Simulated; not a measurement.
# MgNi3C (Pm-3m): equation of state with a fit from a Python script

The task is an equation of state with a fit, for MgNi3C (Pm-3m).

Program: an electronic-structure code, driven from Python. Level of theory: DFT PBE, plane waves, PAW. These are calculated values, not measurements.

## (1) The structure

Symmetry: Pm-3m, No. 221, cubic system. The conventional cell has a = 3.809 Å, b = 3.809 Å, c = 3.809 Å, α = 90.00°, β = 90.00°, γ = 90.00°. Mg (site symmetry m-3m) has 12 Ni at 2.69 Å as nearest neighbours. Around Ni (site symmetry 4/mmm) lie 2 C at 1.90 Å. C (site symmetry m-3m) has 6 Ni at 1.90 Å as nearest neighbours.

No structure file is read: the coordinates are typed or built in the script.

## (2) The code

eos.py reads:

```python
"""Equation of state of MgNi3C."""

import warnings

import dft as az
import numpy as np

FILLING = "fermi_dirac"
ECUT = 500
KMESH = (7, 7, 7)

VECTORS = np.array([
    [3.8089, 0.0, 0.0],
    [0.0, 3.8089, 0.0],
    [0.0, 0.0, 3.8089],
])
SITES = [
    ("Mg", (0.0, 0.0, 0.0), 0.0),
    ("Ni", (0.0, 0.5, 0.5), 1.5),
    ("Ni", (0.5, 0.0, 0.5), 1.5),
    ("Ni", (0.5, 0.5, 0.0), 1.5),
    ("C", (0.5, 0.5, 0.5), 0.0),
]


def build(cell):
    crystal = az.Crystal(lattice=az.Lattice.of(cell))
    for symbol, position, moment in SITES:
        crystal = crystal.atom(symbol, position, moment=moment or None)
    return crystal

warnings.simplefilter("ignore", az.DeckWarning)

# uniform scaling of the cell
volumes, energies = [], []
for scale in np.linspace(0.95, 1.07, 5):
    cell = VECTORS * scale ** (1 / 3)
    job = (
        build(cell).calculation()
        .spin(az.SpinTreatment.COLLINEAR)
        .pseudopotentials("paw")
        .occupations(FILLING)
        .basis(ECUT)
        .kpoints(*KMESH)
    )
    summary = job.run(threads=1).report
    volumes.append(abs(np.linalg.det(cell)) / len(SITES))
    energies.append(summary["free_energy_ev"] / len(SITES))
    print(f"V = {volumes[-1]:8.4f} A^3/atom  F = {energies[-1]:.5f} eV/atom")

# third-order Birch-Murnaghan: a cubic in V^(-2/3)
x = np.array(volumes) ** (-2 / 3)
poly = np.polynomial.Polynomial.fit(x, energies, 3).convert()
roots = poly.deriv().roots()
x0 = min((r.real for r in roots if abs(r.imag) < 1e-9 and poly.deriv(2)(r.real) > 0), key=lambda r: abs(r - x.mean()))
v0 = x0 ** -1.5
b0 = 4 / 9 * poly.deriv(2)(x0) * v0 ** (-7 / 3) * 160.21766
b1 = 4 + 2 / 3 * x0 * poly.deriv(3)(x0) / poly.deriv(2)(x0)
print(f"V0 = {v0:.4f} A^3/atom, B0 = {b0:.1f} GPa, dB/dP = {b1:.2f}")
```

## (3) The calls as engine input

The engine receives this input (first run):

```yaml
crystal:
  lattice:
    - [3.7443298988630973, 0.0, 0.0]
    - [0.0, 3.7443298988630973, 0.0]
    - [0.0, 0.0, 3.7443298988630973]
  atoms:
    - { symbol: Mg, position: [0.0, 0.0, 0.0] }
    - { symbol: Ni, position: [0.0, 0.5, 0.5], spin: 1.5 }
    - { symbol: Ni, position: [0.5, 0.0, 0.5], spin: 1.5 }
    - { symbol: Ni, position: [0.5, 0.5, 0.0], spin: 1.5 }
    - { symbol: C, position: [0.5, 0.5, 0.5] }
basis:
  ecutwfc: 500.0
kpoints:
  mp_grid:
    grid: [7, 7, 7]
hamiltonian:
  pseudopotentials:
    kind: paw
magnetization:
  spin_polarized: true
scf:
  occupations:
    method: fermi_dirac
```

## (4) The run

Run with:

```
> python eos.py
```

Output:

```text
RunWarning: the starting moments were not kept: the SCF closed with an absolute magnetisation of 9.0e-7 μB, where they sum to 4.5 μB in size (3 sites). That is at most 0.1 of that sum. Measured as dr2_m measures the in/out step, that magnetisation stands 3.8e-13 eV from none, at or under the dr2_threshold of 1.0e-7 [...]
V =  10.4991 A^3/atom  F = -3938.91034 eV/atom
V =  10.8307 A^3/atom  F = -3938.92784 eV/atom
V =  11.1622 A^3/atom  F = -3938.93284 eV/atom
V =  11.4938 A^3/atom  F = -3938.92720 eV/atom
V =  11.8253 A^3/atom  F = -3938.91253 eV/atom
V0 = 11.1432 A^3/atom, B0 = 173.8 GPa, dB/dP = 4.47
```

(Warnings from the package without file and line, shortened, repeats left out.)

Wall time 43 s (1 thread of Intel Xeon Platinum 8488C (Sapphire Rapids), shared host); peak memory 0.53 GiB.

## (5) Inputs of later runs

The engine's inputs for some of the other runs:

Run 2, against run 1:

```diff
@@ -3,3 +3,3 @@
-    - [3.7443298988630973, 0.0, 0.0]
-    - [0.0, 3.7443298988630973, 0.0]
-    - [0.0, 0.0, 3.7443298988630973]
+    - [3.7833361424977965, 0.0, 0.0]
+    - [0.0, 3.7833361424977965, 0.0]
+    - [0.0, 0.0, 3.7833361424977965]
```

Run 3, against run 1:

```diff
@@ -3,3 +3,3 @@
-    - [3.7443298988630973, 0.0, 0.0]
-    - [0.0, 3.7443298988630973, 0.0]
-    - [0.0, 0.0, 3.7443298988630973]
+    - [3.8215542457834633, 0.0, 0.0]
+    - [0.0, 3.8215542457834633, 0.0]
+    - [0.0, 0.0, 3.8215542457834633]
```

Run 5, against run 1:

```diff
@@ -3,3 +3,3 @@
-    - [3.7443298988630973, 0.0, 0.0]
-    - [0.0, 3.7443298988630973, 0.0]
-    - [0.0, 0.0, 3.7443298988630973]
+    - [3.8957776639085018, 0.0, 0.0]
+    - [0.0, 3.8957776639085018, 0.0]
+    - [0.0, 0.0, 3.8957776639085018]
```

Lines on the test bed's own set-up are left out of the output.

## (6) The runs side by side

From the records of these 5 runs:

```tsv
run	volume (Å³/atom)	energy from run 3 (meV/atom)	SCF cycles	CPU time (s)
1	10.499	22.50	14	7.6
2	10.831	4.99	14	7.3
3	11.162	0.00	13	7.2
4	11.494	5.64	13	7.3
5	11.825	20.31	13	7.9
```

Energies are free energies F = E - TS of the smeared occupations. 

## (7) Results

| quantity | value |
| --- | --- |
| runs compared | 5 |
| range of energy | 22.50 meV/atom |
| lowest point, volume (Å³/atom) | 11.162 |
| equilibrium volume (fit) | 11.14 Å³/atom |
| bulk modulus (fit) | 174 GPa |

What this shows: A third-order Birch-Murnaghan fit through the 5 points has its minimum at 11.14 Å³ an atom, 0.8 % above the typed cell, with a bulk modulus of 174 GPa and dB/dP = 4.5. From that minimum the energy rises by 22.5 meV an atom on the compressed side and 20.3 meV on the expanded side. Reading the output:
- The SCF didn't keep the moments it started from (some shrank, vanished or turned); what is printed is the state reached.
- For a metal this k-point mesh is coarse: on a finer one energies can move by several to tens of meV an atom and pressures by half a GPa or more, differences at one mesh by less.
- No functional is typed, so the default, PBE, holds. The starting moments were not kept in at least one run, so it stands on a weaker or other magnetic state than the one typed.
